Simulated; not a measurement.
# A point defect in Al3GaN4: C interstitial, part 3 of 4

What does a C interstitial cost in Al3GaN4, and how do its neighbours move? It is set in a cell of 32 host atoms, in the charges +3, +2, +1, 0.

DFT PBE, scalar-relativistic, plane waves, PAW.

## (8) The log goes on: C interstitial, charge +2, atoms relaxed at the host's cell

The log, continued:

```text
  E_smearing   = -0.000000  (= −TS)
  E_closure    = 0.000000  (closes the sum)
  E_deformation_potential = 34.716354  (in the stress; not in F)
  Σ components = -28022.442956   (vs F -28022.442956, Δ=0.00e0)
--- Forces (eV/Å), atoms counted from 1 ---
  atom   1  Al    -0.01089183    -0.01089183    -0.01675636
  atom   2  Al     0.01089183     0.01089183    -0.01675636
  atom   3  Al     0.01089183    -0.01089183     0.01675636
  atom   4  Al    -0.01089183     0.01089183     0.01675636
  atom   5  Al    -0.00381226     0.00000000     0.00000000
  atom   6  Al     0.02198242     0.00000000     0.00000000
  atom   7  Al    -0.02198242     0.00000000     0.00000000
  atom   8  Al     0.00381226     0.00000000     0.00000000
  atom   9  Al    -0.00000000    -0.02198242     0.00000000
  atom  10  Al    -0.00000000     0.00381226    -0.00000000
  atom  11  Al    -0.00000000     0.02198242    -0.00000000
  atom  12  Al    -0.00000000    -0.00381226     0.00000000
  atom  13  Ga     0.00000000     0.00000000     0.00000000
  atom  14  Ga     0.00000000     0.00000000     0.00000000
  atom  15  Ga     0.00000000    -0.00000000    -0.00998251
  atom  16  Ga     0.00000000     0.00000000     0.00998251
  atom  17  N     -0.00536036    -0.00536036     0.00167093
  atom  18  N      0.00142892     0.00142892     0.01540255
  atom  19  N      0.01059169    -0.01026663    -0.00767682
  atom  20  N     -0.01026663     0.01059169    -0.00767682
  atom  21  N      0.01059169     0.01026663     0.00767682
  atom  22  N     -0.01026663    -0.01059169     0.00767682
  atom  23  N     -0.00536036     0.00536036    -0.00167093
  atom  24  N      0.00142892    -0.00142892    -0.01540255
  atom  25  N      0.01026663     0.01059169     0.00767682
  atom  26  N     -0.01059169    -0.01026663     0.00767682
  atom  27  N     -0.00142892     0.00142892    -0.01540255
  atom  28  N      0.00536036    -0.00536036    -0.00167093
  atom  29  N     -0.00142892    -0.00142892     0.01540255
  atom  30  N      0.00536036     0.00536036     0.00167093
  atom  31  N      0.01026663    -0.01059169    -0.00767682
  atom  32  N     -0.01059169     0.01026663    -0.00767682
  atom  33  C      0.00000000     0.00000000     0.00000000
  max |Σ_I F_I| component: 6.07e-18 eV/Å
--- Charged-cell corrections in eV (Makov–Payne, q = +2.000 e, ε = 9.120) ---
  F (periodic)     = -28022.442956  (uncorrected; the corrections below are reported, never added to it)
  E_corr1          = +1.294557  (monopole, q²α_M/2εL)
  F Makov-Payne    = -28021.148399  (F + E_corr1; no measured alignment; for a localised charge, not one spread in a band: unchecked)
  no potential alignment in this run, which stands beside a crystal: run the host's input off dft write-host-input, and read the two finished runs by dft place-levels (neither reads a slab, a wire or a sheet, whose cell leaves a vacuum)
--- Band table (eV) ---
[... 3 lines left out ...]
--- Relaxed structure (4 steps of the walk, 4 accepted, 0 SCFs on fresh bases) ---
  F+E_penalty+E_count = -28022.44295632 eV   max|allowed force component| = 2.198e-2 eV/Å
  atoms:
    - { symbol: Al, position: [0.7425201243798877, 0.7425201243798877, 0.4931705014206063] }
    - { symbol: Al, position: [0.24934962295928134, 0.24934962295928134, 0.5068294985793939] }
    - { symbol: Al, position: [0.2506503770407187, 0.7574798756201124, 0.0] }
    - { symbol: Al, position: [0.7574798756201124, 0.2506503770407187, 0.0] }
    - { symbol: Al, position: [0.7500000000000002, 0.49930558323932683, 0.749305583239327] }
    - { symbol: Al, position: [0.25000000000000006, -0.01272740333356831, 0.7372725966664319] }
    - { symbol: Al, position: [0.25000000000000006, 0.5127274033335684, 0.2627274033335683] }
    - { symbol: Al, position: [0.7500000000000002, 0.0006944167606732499, 0.2506944167606733] }
    - { symbol: Al, position: [0.5127274033335684, 0.25000000000000006, 0.2627274033335683] }
    - { symbol: Al, position: [0.0006944167606732499, 0.7500000000000002, 0.2506944167606733] }
    - { symbol: Al, position: [-0.01272740333356831, 0.25000000000000006, 0.7372725966664319] }
    - { symbol: Al, position: [0.49930558323932683, 0.7500000000000002, 0.749305583239327] }
    - { symbol: Ga, position: [-6.846799432743129e-20, 0.5000000000000001, 0.5000000000000001] }
    - { symbol: Ga, position: [0.5000000000000001, -7.156755893549743e-20, 0.5000000000000001] }
    - { symbol: Ga, position: [0.5155797022735286, 0.5155797022735286, -1.0501509940761136e-20] }
    - { symbol: Ga, position: [-0.01557970227352836, -0.01557970227352836, -1.0501509940761567e-20] }
    - { symbol: N, position: [0.5005707278604851, 0.5005707278604851, 0.741394620620572] }
    - { symbol: N, position: [3.9671549641406845e-5, 3.9671549641406845e-5, 0.7435620096407063] }
    - { symbol: N, position: [0.9982035408702044, 0.5007501333399997, 0.24512155053398751] }
    - { symbol: N, position: [0.5007501333399997, 0.9982035408702044, 0.24512155053398751] }
    - { symbol: N, position: [0.5017964591297958, 0.7469180096637833, 0.5025465924697955] }
    - { symbol: N, position: [0.9992498666600005, 0.244371417193988, 0.4974534075302047] }
    - { symbol: N, position: [-0.0005707278604848431, 0.7408238927600872, 0.0] }
    - { symbol: N, position: [0.4999603284503587, 0.24352233809106488, 1.0] }
    - { symbol: N, position: [0.7469180096637833, 0.5017964591297958, 0.5025465924697955] }
    - { symbol: N, position: [0.244371417193988, 0.9992498666600005, 0.4974534075302047] }
    - { symbol: N, position: [0.24352233809106488, 0.4999603284503587, 1.0] }
    - { symbol: N, position: [0.7408238927600872, -0.0005707278604848431, 0.0] }
    - { symbol: N, position: [0.2564776619089352, 0.2564776619089352, 0.25643799035929377] }
    - { symbol: N, position: [0.7591761072399129, 0.7591761072399129, 0.2586053793794279] }
    - { symbol: N, position: [0.7530819903362168, 0.25562858280601214, 0.7548784494660126] }
    - { symbol: N, position: [0.25562858280601214, 0.7530819903362168, 0.7548784494660126] }
    - { symbol: C, position: [0.25000000000000006, 0.25000000000000006, -1.0501509940761817e-20] }
```

It took 28 s on 4 threads of Arm Neoverse V1, shared host; peak memory 0.94 GiB.

The steps of the relaxation:

```csv
step,energy from step 1 (eV/cell),largest force component (eV/Å)
1,0.0000,1.3283
2,-0.4941,0.6689
3,-0.5926,0.0861
4,-0.5959,0.0220
```

Step 1 is the start.

The largest move, 0.11 Å, is shared by several atoms, N27 among them.

For the maps the cell is shifted so that the defect's site lies at its middle.

Density in a lattice plane of the grid's cell (edges 7.69 and 7.69 Å, at 0.487 of the third edge), which holds Al and Ga and N and C.

Ten even steps from ' ' (0.03 e/Å³) to '@' (41.54 e/Å³):
```
                                                
                                                
                                                
                                    ==##..      
                                  ..##++        
                                    ..          
                                                
                                                
                                                
                                                
                                                
                                                
                                                
            ::..                                
          ++@@--                                
          ----                                  
                                                
                                                
                                                
                                                
```
Columns run along the first of these edges and rows up along the second, over one cell in 24 and 20 even steps from the bottom left corner. Atoms in the plane (fractional): Al at (0.51, 0.01), Al at (0.01, 0.51), Ga at (0.77, 0.77), Ga at (0.24, 0.24), N at (0.26, 1.00), N at (0.76, 0.50), N at (0.50, 0.76), N at (1.00, 0.26), C at (0.51, 0.51).

ELF in the same plane.

Ten even steps from '0' (0.01) to '9' (0.88):
```
003797589820023210011100
014798876325887521122110
012565421159999732111211
001110000488569721000221
000000002784059520001210
001000003797676321012210
111110003676543212245421
000111001235787435898752
000010000268779557679971
000010001487368575049960
013210001588786487688720
898531111367753588875225
999732221122211355421269
568621001110000110001588
058410101110000000002784
687210012210001100003897
863221234431111110004798
321135788862000110012565
001378769980000110001110
002685049950000000000000
```
Columns run along the first of these edges and rows up along the second, over one cell in 24 and 20 even steps from the bottom left corner. Atoms in the plane (fractional): Al at (0.51, 0.01), Al at (0.01, 0.51), Ga at (0.77, 0.77), Ga at (0.24, 0.24), N at (0.26, 1.00), N at (0.76, 0.50), N at (0.50, 0.76), N at (1.00, 0.26), C at (0.51, 0.51).

Both are smooth fields of the valence electrons: close to the nuclei they are not physical.

The highest ELF values outside the cores: 0.90 on the N–Al line, 0.7 Å from N; 0.84 on the N–Ga line, 0.6 Å from N; 0.84 in the shell around N, 0.7 Å from N.

## (9) Relaxing the defect, charge +3

The start comes from the relaxed geometry of the nearest charge.

File input.yaml:

```yaml
crystal:
  lattice:
    - [-4.4386454926, 4.4386454926, 4.4386454926]
    - [4.4386454926, -4.4386454926, 4.4386454926]
    - [4.4386454926, 4.4386454926, -4.4386454926]
  atoms:
    - { symbol: Al, position: [0.7425201244, 0.7425201244, 0.4931705014] }
    - { symbol: Al, position: [0.249349623, 0.249349623, 0.5068294986] }
    - { symbol: Al, position: [0.250650377, 0.7574798756, 0.0] }
    - { symbol: Al, position: [0.7574798756, 0.250650377, 0.0] }
    - { symbol: Al, position: [0.75, 0.4993055832, 0.7493055832] }
    - { symbol: Al, position: [0.25, -0.0127274033, 0.7372725967], spin: 0.091 }
    - { symbol: Al, position: [0.25, 0.5127274033, 0.2627274033], spin: 0.091 }
    - { symbol: Al, position: [0.75, 0.0006944168, 0.2506944168] }
    - { symbol: Al, position: [0.5127274033, 0.25, 0.2627274033], spin: 0.091 }
    - { symbol: Al, position: [0.0006944168, 0.75, 0.2506944168] }
    - { symbol: Al, position: [-0.0127274033, 0.25, 0.7372725967], spin: 0.091 }
    - { symbol: Al, position: [0.4993055832, 0.75, 0.7493055832] }
    - { symbol: Ga, position: [0.0, 0.5, 0.5] }
    - { symbol: Ga, position: [0.5, 0.0, 0.5] }
    - { symbol: Ga, position: [0.5155797023, 0.5155797023, 0.0], spin: 0.091 }
    - { symbol: Ga, position: [-0.0155797023, -0.0155797023, 0.0], spin: 0.091 }
    - { symbol: "N", position: [0.5005707279, 0.5005707279, 0.7413946206] }
    - { symbol: "N", position: [3.96715e-05, 3.96715e-05, 0.7435620096], spin: 0.091 }
    - { symbol: "N", position: [0.9982035409, 0.5007501333, 0.2451215505] }
    - { symbol: "N", position: [0.5007501333, 0.9982035409, 0.2451215505] }
    - { symbol: "N", position: [0.5017964591, 0.7469180097, 0.5025465925] }
    - { symbol: "N", position: [0.9992498667, 0.2443714172, 0.4974534075] }
    - { symbol: "N", position: [-0.0005707279, 0.7408238928, 0.0] }
    - { symbol: "N", position: [0.4999603285, 0.2435223381, 1.0], spin: 0.091 }
    - { symbol: "N", position: [0.7469180097, 0.5017964591, 0.5025465925] }
    - { symbol: "N", position: [0.2443714172, 0.9992498667, 0.4974534075] }
    - { symbol: "N", position: [0.2435223381, 0.4999603285, 1.0], spin: 0.091 }
    - { symbol: "N", position: [0.7408238928, -0.0005707279, 0.0] }
    - { symbol: "N", position: [0.2564776619, 0.2564776619, 0.2564379904], spin: 0.091 }
    - { symbol: "N", position: [0.7591761072, 0.7591761072, 0.2586053794] }
    - { symbol: "N", position: [0.7530819903, 0.2556285828, 0.7548784495] }
    - { symbol: "N", position: [0.2556285828, 0.7530819903, 0.7548784495] }
    - { symbol: C, position: [0.25, 0.25, 0.0], spin: 0.091 }
  host:
    lattice:
      - [4.4386454926, 0.0, 0.0]
      - [0.0, 4.4386454926, 0.0]
      - [0.0, 0.0, 4.4386454926]
    atoms:
      - { symbol: Al, position: [0.5, 0.5, 0.0] }
      - { symbol: Al, position: [0.5, 0.0, 0.5] }
      - { symbol: Al, position: [0.0, 0.5, 0.5] }
      - { symbol: Ga, position: [0.0, 0.0, 0.0] }
      - { symbol: "N", position: [0.7440501726, 0.7440501726, 0.2559498274] }
      - { symbol: "N", position: [0.7440501726, 0.2559498274, 0.7440501726] }
      - { symbol: "N", position: [0.2559498274, 0.7440501726, 0.7440501726] }
      - { symbol: "N", position: [0.2559498274, 0.2559498274, 0.2559498274] }
total_charge: 3
basis:
  ecutwfc: 420
  xc_grid: 2
kpoints:
  mp_grid: { grid: [2, 2, 2], shift: [0.5, 0.5, 0.5] }
hamiltonian:
  xc: pbe
scf:
  occupations: { method: gaussian, width: 0.01 }
output:
  forces: true
  stress: false
  eigenvalues: true
  populations: true
  charged_corrections:
    defect_position: [0.25, 0.25, 0.0]
    epsilon: [[9.1199, 0.0, 0.0], [0.0, 9.1199, 0.0], [0.0, 0.0, 9.1199]]
  write_density: true
  write_potential: true
  elf: true
  volumetric_format: npy
magnetization:
  spin_polarized: true
relax:
  adjacent_minimum: "off"
  f_tol: 0.025
  max_steps: 45
```

Command:

```
> dft run input.yaml --threads 4 --pin off --max-ram 10240MiB --backend cpu --events-out ev --progress --plain --runs-dir out
```

What it wrote (excerpt; [...] marks lines left out):

```text
Warning: RAYON_NUM_THREADS=4 ignored (pool sized by the plan → 4); use --threads N
[...]
[... 5 set-up lines as earlier in the session ...]
[...]
Starting moments: Σ|m| = 1.001 μB on 11 of 33 sites; this step starts from the density that it was given
[...]
spin=Collinear: Resta preconditioning applied to the charge; magnetization (m = ρ↑ − ρ↓) channel mixes plain (no charge-response kernel on spin).
[...]
SCF iter   5: F=—  HF=-28031.645492 eV  |F-HF|=—  |Δ(HF+E_count)|=   1.23e-4  Δρ=6.71e-5 (↑5.98e-5 ↓6.71e-5)  dr2=3.04e-5  dr2_m=5.58e-6  M=1.000 μB ∫|m|=1.050 μB  β_m=0.76  ethr=1.96e-7  ⟨swp⟩=2.0  Hψ=866  notcnv=0  defer=174
[...]
```

## (10) The output, continued: C interstitial, charge +3, atoms relaxed at the host's cell

The log, continued (excerpt; [...] marks lines left out):

```text
SCF iter   6: F=-28031.645494 eV  HF=-28031.645494 eV  |F-HF|=8.37e-9  |Δ(HF+E_count)|=   1.44e-6  Δρ=1.76e-5 (↑1.62e-5 ↓1.76e-5)  dr2=1.15e-6  dr2_m=5.80e-7  M=1.000 μB ∫|m|=1.049 μB  β_m=0.85  ethr=1.80e-8  ⟨swp⟩=19.0  Hψ=6673  notcnv=0
[...]
  F Makov-Payne    = -28029.576008  (F + E_corr1; no measured alignment; for a localised charge, not one spread in a band: unchecked)
  no potential alignment in this run, which stands beside a crystal: run the host's input off dft write-host-input, and read the two finished runs by dft place-levels (neither reads a slab, a wire or a sheet, whose cell leaves a vacuum)
--- Band table (eV; the first three rows and the last of 6) ---
```

(Continued in part 4 of 4.)
